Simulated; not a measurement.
# C₄H₁₀Br₂F₂Ga₂: a spread of methods and bases, part 2 of 2

Gaussian basis; the settings change from run to run.

### Step 7. revPBE/cc-pVDZ

Options: charge +1, multiplicity 2, restricted open-shell orbitals, coordinates scaled by 0.92, D3(BJ) dispersion.

in.yaml

```yaml
crystal:
  periodic: [false, false, false]
  atoms:
    - {symbol: C, position_ang: [3.157986, -1.637828, -0.020029]}
    - {symbol: C, position_ang: [2.639771, -0.584456, -0.786588]}
    - {symbol: Ga, position_ang: [0.859219, -0.395416, -0.614773]}
    - {symbol: F, position_ang: [-0.277532, -1.402760, -1.174366]}
    - {symbol: Br, position_ang: [0.062450, 1.652798, -1.247897]}
    - {symbol: Ga, position_ang: [-0.988745, 1.674695, 0.804225]}
    - {symbol: F, position_ang: [-0.310556, 2.934672, 1.550155]}
    - {symbol: C, position_ang: [-2.736086, 1.276514, 0.655613]}
    - {symbol: C, position_ang: [-2.984571, 0.099110, -0.060589]}
    - {symbol: Br, position_ang: [0.232465, -0.117386, 1.574831]}
    - {symbol: H, position_ang: [2.976035, -1.509554, 0.960416]}
    - {symbol: H, position_ang: [2.765961, -2.523628, -0.287537]}
    - {symbol: H, position_ang: [4.155598, -1.704576, -0.131353]}
    - {symbol: H, position_ang: [3.051584, 0.294780, -0.526241]}
    - {symbol: H, position_ang: [2.827227, -0.719316, -1.765908]}
    - {symbol: H, position_ang: [-3.097520, 1.221612, 1.593325]}
    - {symbol: H, position_ang: [-3.175075, 2.071925, 0.222568]}
    - {symbol: H, position_ang: [-3.972645, -0.080926, -0.116574]}
    - {symbol: H, position_ang: [-2.631321, 0.149420, -0.999457]}
    - {symbol: H, position_ang: [-2.554255, -0.699679, 0.370188]}
basis:
  gaussian: {orbitals: cc-pVDZ}
total_charge: 1
magnetization: {spin_polarized: false, initial_magnetization: 1}
hamiltonian: {xc: {name: revPBE}, dispersion: d3bj}
output: {forces: true}
```

The run is started by

```
$ dft run in.yaml --threads 11 --pin off --events-out ev --progress --plain --max-ram 174080MiB --backend cpu
```

Output, cut to the lines that bear on the results:

```text
Functional definition: revPBE
  name "revPBE"
  cite "Zhang & Yang, Phys. Rev. Lett. 80, 890 (1998) doi:10.1103/PhysRevLett.80.890"
  cite "Perdew, Burke & Ernzerhof, Phys. Rev. Lett. 77, 3865 (1996) doi:10.1103/PhysRevLett.77.3865"
[...]
3048 factors; their error is unknown
[...]
mean field -254559.55793443 eV, -9354.8912074248 hartree, gradient 3.3e-5 eV, S^2 0.750000; 6 other end points of the search recorded, 0 dependent functions left out
[...]
reference -254559.55800867 eV, -9354.8912101530 hartree; 92, 91 occupied and 150, 151 virtual orbitals, 3048 factors
Total energy: -254561.16806015 eV, -9354.9503784537 hartree
Atom 0 at     3.157986    -1.637828    -0.020029 Å, force    -1.155253     0.031552     0.176397 eV/Å
Atom 1 at     2.639771    -0.584456    -0.786588 Å, force     1.089609    -0.137051     0.156865 eV/Å
[...]
Atom 10 at     2.976035    -1.509554     0.960416 Å, force    -0.513222     0.445278     4.473842 eV/Å
Atom 11 at     2.765961    -2.523628    -0.287537 Å, force    -1.509220    -4.180033    -1.166567 eV/Å
Atom 12 at     4.155598    -1.704576    -0.131353 Å, force     4.694854    -0.343865    -0.558695 eV/Å
Atom 13 at     3.051584     0.294780    -0.526241 Å, force     1.543262     4.161424     1.201539 eV/Å
Atom 14 at     2.827227    -0.719316    -1.765908 Å, force     0.377819    -0.512928    -4.576216 eV/Å
Atom 15 at    -3.097520     1.221612     1.593325 Å, force    -1.193710    -0.091690     4.461561 eV/Å
Atom 16 at    -3.175075     2.071925     0.222568 Å, force    -1.568735     3.874583    -1.949027 eV/Å
Atom 17 at    -3.972645    -0.080926    -0.116574 Å, force    -4.650529    -0.865045    -0.273580 eV/Å
Atom 18 at    -2.631321     0.149420    -0.999457 Å, force     1.303785     0.077008    -4.329205 eV/Å
Atom 19 at    -2.554255    -0.699679     0.370188 Å, force     1.657542    -3.769992     1.871845 eV/Å
Dipole moment:     0.076653    -0.345823    -0.128708 e Å
```

Wall time 17 s (11 threads of AMD EPYC 7R13, shared host); peak memory 0.9 GiB.

Largest force 6.940 eV/Å.

### Step 8. B2PLYP/6-31G*

This run has charge -1, multiplicity 2.

in.yaml

```yaml
crystal:
  periodic: [false, false, false]
  atoms:
    - {symbol: C, position_ang: [3.432594, -1.780248, -0.021771]}
    - {symbol: C, position_ang: [2.869317, -0.635278, -0.854987]}
    - {symbol: Ga, position_ang: [0.933933, -0.429800, -0.668232]}
    - {symbol: F, position_ang: [-0.301665, -1.524739, -1.276485]}
    - {symbol: Br, position_ang: [0.067881, 1.796519, -1.356410]}
    - {symbol: Ga, position_ang: [-1.074723, 1.820321, 0.874157]}
    - {symbol: F, position_ang: [-0.337561, 3.189861, 1.684952]}
    - {symbol: C, position_ang: [-2.974006, 1.387516, 0.712623]}
    - {symbol: C, position_ang: [-3.244099, 0.107728, -0.065857]}
    - {symbol: Br, position_ang: [0.252679, -0.127594, 1.711773]}
    - {symbol: H, position_ang: [3.234821, -1.640820, 1.043931]}
    - {symbol: H, position_ang: [3.006479, -2.743074, -0.312541]}
    - {symbol: H, position_ang: [4.516954, -1.852800, -0.142774]}
    - {symbol: H, position_ang: [3.316939, 0.320413, -0.572001]}
    - {symbol: H, position_ang: [3.073073, -0.781866, -1.919466]}
    - {symbol: H, position_ang: [-3.366869, 1.327839, 1.731875]}
    - {symbol: H, position_ang: [-3.451168, 2.252092, 0.241922]}
    - {symbol: H, position_ang: [-4.318093, -0.087963, -0.126711]}
    - {symbol: H, position_ang: [-2.860132, 0.162413, -1.086366]}
    - {symbol: H, position_ang: [-2.776364, -0.760520, 0.402378]}
basis:
  gaussian: {orbitals: "6-31G*"}
total_charge: -1
magnetization: {spin_polarized: true, initial_magnetization: 1}
hamiltonian: {xc: {name: B2PLYP}}
output: {forces: true}
```

Launched as before.

Output, cut to the lines that bear on the results:

```text
Functional definition: B2PLYP
  name "B2PLYP"
  cite "Grimme, J. Chem. Phys. 124, 034108 (2006) doi:10.1063/1.2148954"
  cite "Becke, Phys. Rev. A 38, 3098 (1988) doi:10.1103/PhysRevA.38.3098"
  cite "Lee, Yang & Parr, Phys. Rev. B 37, 785 (1988) doi:10.1103/PhysRevB.37.785"
[...]
2428 factors; integrals over basis functions are off by at most 6.7e-4 eV
[...]
mean field -254500.29534435 eV, -9352.7133474090 hartree, gradient 9.5e-6 eV, S^2 0.754709; 6 other end points of the search recorded, 0 dependent functions left out
42 core orbitals not correlated: weight in the atoms' cores, before any rotation towards them, 1.000 or more for the frozen orbitals, at most 0.000 for the correlated occupied ones
reference -254500.29558741 eV, -9352.7133563410 hartree; 51, 50 occupied and 157, 158 virtual orbitals, 2428 factors
second order -63.68158066 eV of doubles, -0.00000000 eV of singles
[...]
Atom 10 at     3.234821    -1.640820     1.043931 Å, force    -0.074960     0.025098     0.132217 eV/Å
Atom 11 at     3.006479    -2.743074    -0.312541 Å, force    -0.098597    -0.096988    -0.051684 eV/Å
Atom 12 at     4.516954    -1.852800    -0.142774 Å, force     0.128555    -0.118390     0.084640 eV/Å
Atom 13 at     3.316939     0.320413    -0.572001 Å, force     0.099148     0.145797     0.072412 eV/Å
Atom 14 at     3.073073    -0.781866    -1.919466 Å, force    -0.128999    -0.027627    -0.207805 eV/Å
Atom 15 at    -3.366869     1.327839     1.731875 Å, force     0.032952    -0.031583     0.168438 eV/Å
Atom 16 at    -3.451168     2.252092     0.241922 Å, force     0.116521     0.133891    -0.081262 eV/Å
Atom 17 at    -4.318093    -0.087963    -0.126711 Å, force    -0.125492    -0.078267    -0.041340 eV/Å
Atom 18 at    -2.860132     0.162413    -1.086366 Å, force     0.057012     0.017897    -0.034303 eV/Å
Atom 19 at    -2.776364    -0.760520     0.402378 Å, force     0.050646    -0.029686     0.022937 eV/Å
Dipole moment:    -0.140668    -0.167569     0.199841 e Å
```

It took 71 s on 11 threads of AMD EPYC 7R13, shared host; peak memory 2.9 GiB.

Largest force 1.811 eV/Å, ⟨S²⟩ 0.755.

### Step 9. SVWN5/ANO-RCC-VTZP

This run has charge +1, multiplicity 2, relativity set to none, high accuracy.

Changes to in.yaml since step 8:

```diff
@@ -24,6 +24,6 @@
 basis:
-  gaussian: {orbitals: "6-31G*"}
-total_charge: -1
+  gaussian: {orbitals: ANO-RCC-VTZP}
+total_charge: 1
 magnetization: {spin_polarized: true, initial_magnetization: 1}
-hamiltonian: {xc: {name: B2PLYP}}
-output: {forces: true}
+hamiltonian: {xc: {name: SVWN5}, pseudopotentials: {relativity: none}}
+accuracy: high
```

The run is started by

```
$ dft run in.yaml --threads 11 --pin off --events-out ev --progress --plain --max-ram 174080MiB --backend cuda --devices 0, --max-vram 75GiB
```

Output, cut to the lines that bear on the results:

```text
Functional definition: SVWN5
  name "SVWN5"
  cite "Dirac, Proc. Camb. Phil. Soc. 26, 376 (1930) doi:10.1017/S0305004100016108"
  cite "Slater, Phys. Rev. 81, 385 (1951) doi:10.1103/PhysRev.81.385"
  cite "Vosko, Wilk & Nusair, Can. J. Phys. 58, 1200 (1980) doi:10.1139/p80-159"
[...]
9344 factors; integrals over basis functions are off by at most 4.4e-9 eV
[...]
mean field -252367.09252276 eV, -9274.3195896524 hartree, gradient 9.3e-8 eV, S^2 0.751034; 8 other end points of the search recorded, 0 dependent functions left out
reference -252367.09253696 eV, -9274.3195901740 hartree; 92, 91 occupied and 400, 401 virtual orbitals, 9344 factors
WARN: the results are in doubt because the basis set is contracted for relativity, which is off
Total energy: -252367.09253696 eV, -9274.3195901740 hartree
In doubt: the basis set is contracted for relativity, which is off
```

Run time: 73 s. Hardware: 1 × H100 with 11 threads of AMD EPYC 7R13, shared host; peak host memory 3.2 GiB.

⟨S²⟩ 0.751. The log holds a warning on this run.

### Step 10. B3LYP5/STO-3G

Options: multiplicity 3.

Changes to in.yaml since step 9:

```diff
@@ -24,6 +24,5 @@
 basis:
-  gaussian: {orbitals: ANO-RCC-VTZP}
-total_charge: 1
-magnetization: {spin_polarized: true, initial_magnetization: 1}
-hamiltonian: {xc: {name: SVWN5}, pseudopotentials: {relativity: none}}
-accuracy: high
+  gaussian: {orbitals: STO-3G}
+magnetization: {spin_polarized: true, initial_magnetization: 2}
+hamiltonian: {xc: {name: B3LYP5}}
+output: {forces: true}
```

The run is started by

```
$ dft run in.yaml --threads 11 --pin off --events-out ev --progress --plain --max-ram 174080MiB --backend cpu
```

Output, cut to the lines that bear on the results:

```text
Functional definition: B3LYP5
  name "B3LYP5"
  cite "Stephens, Devlin, Chabalowski & Frisch, J. Phys. Chem. 98, 11623 (1994) doi:10.1021/j100096a001"
  cite "Becke, Phys. Rev. A 38, 3098 (1988) doi:10.1103/PhysRevA.38.3098"
  cite "Lee, Yang & Parr, Phys. Rev. B 37, 785 (1988) doi:10.1103/PhysRevB.37.785"
  cite "Vosko, Wilk & Nusair, Can. J. Phys. 58, 1200 (1980) doi:10.1139/p80-159"
[...]
1305 factors; integrals over basis functions are off by at most 1.1e-4 eV
[...]
mean field -251681.90461255 eV, -9249.1393983889 hartree, gradient 1.0e-7 eV, S^2 2.038804; 8 other end points of the search recorded, 0 dependent functions left out
[...]
reference -251681.90489697 eV, -9249.1394088415 hartree; 93, 91 occupied and 19, 21 virtual orbitals, 1305 factors
Total energy: -251681.90489697 eV, -9249.1394088415 hartree
[...]
Atom 10 at     3.234821    -1.640820     1.043931 Å, force    -0.093477     0.081034     0.320854 eV/Å
Atom 11 at     3.006479    -2.743074    -0.312541 Å, force    -0.154879    -0.302688    -0.125548 eV/Å
Atom 12 at     4.516954    -1.852800    -0.142774 Å, force     0.403896    -0.066389    -0.020831 eV/Å
Atom 13 at     3.316939     0.320413    -0.572001 Å, force     0.274144     0.142838     0.100950 eV/Å
Atom 14 at     3.073073    -0.781866    -1.919466 Å, force     0.432386    -0.119556    -0.233842 eV/Å
Atom 15 at    -3.366869     1.327839     1.731875 Å, force    -0.394241    -0.167655     0.154599 eV/Å
Atom 16 at    -3.451168     2.252092     0.241922 Å, force    -0.419837     0.042177    -0.186609 eV/Å
Atom 17 at    -4.318093    -0.087963    -0.126711 Å, force    -0.376802    -0.111028    -0.047822 eV/Å
Atom 18 at    -2.860132     0.162413    -1.086366 Å, force     0.124204     0.106567    -0.361564 eV/Å
Atom 19 at    -2.776364    -0.760520     0.402378 Å, force     0.157571    -0.268976     0.244046 eV/Å
Dipole moment:    -0.036691    -0.037558    -0.023199 e Å
```

Run time: 45 s. Hardware: 11 threads of AMD EPYC 7R13, shared host; peak memory 1.1 GiB.

Largest force 2.787 eV/Å, dipole 0.28 D, ⟨S²⟩ 2.039.

### Step 11. The runs in one table

```tsv
level	charge	multiplicity	geometry	functions	energy (eV)	time
wB97X-V/def2-TZVPP	1	2	relaxed	518	-254568.280	18 s
wPBEh/cc-pVDZ	0	1	relaxed	242	-254557.036	20 s
BLYP/def2-TZVPP	0	1	shaken	518	-254603.336	6.5 s
CAM-B3LYP/6-31G	0	1	shaken	190	-254558.825	13 s
B3LYP5/cc-pVTZ-DK	0	3	relaxed	492	-257374.330	27 s
revPBE/cc-pVDZ	1	2	scaled	242	-254561.168	17 s
B2PLYP/6-31G*	-1	2	relaxed	250	-254517.490	71 s
SVWN5/ANO-RCC-VTZP	1	2	relaxed	492	-252367.093	73 s
B3LYP5/STO-3G	0	3	relaxed	112	-251681.905	45 s
```

### Step 12. Summary of results

This closing draws on all 2 parts.

```
quantity                     value
    runs                         9
quickest    BLYP/def2-TZVPP, 6.5 s
 slowest  SVWN5/ANO-RCC-VTZP, 73 s
```

The runs differ in state or geometry as well as level, so their energies can't be set against each other. Run time spans a factor of 11, from BLYP/def2-TZVPP to SVWN5/ANO-RCC-VTZP. The jobs differ in tasks and options as well as level. At the PBE0-D4/def2-TZVP geometry and in the same state, runs without warnings or point charges leave forces up to 0.49 eV/Å (wPBEh/cc-pVDZ), against 25.1 eV/Å where the atoms were moved.
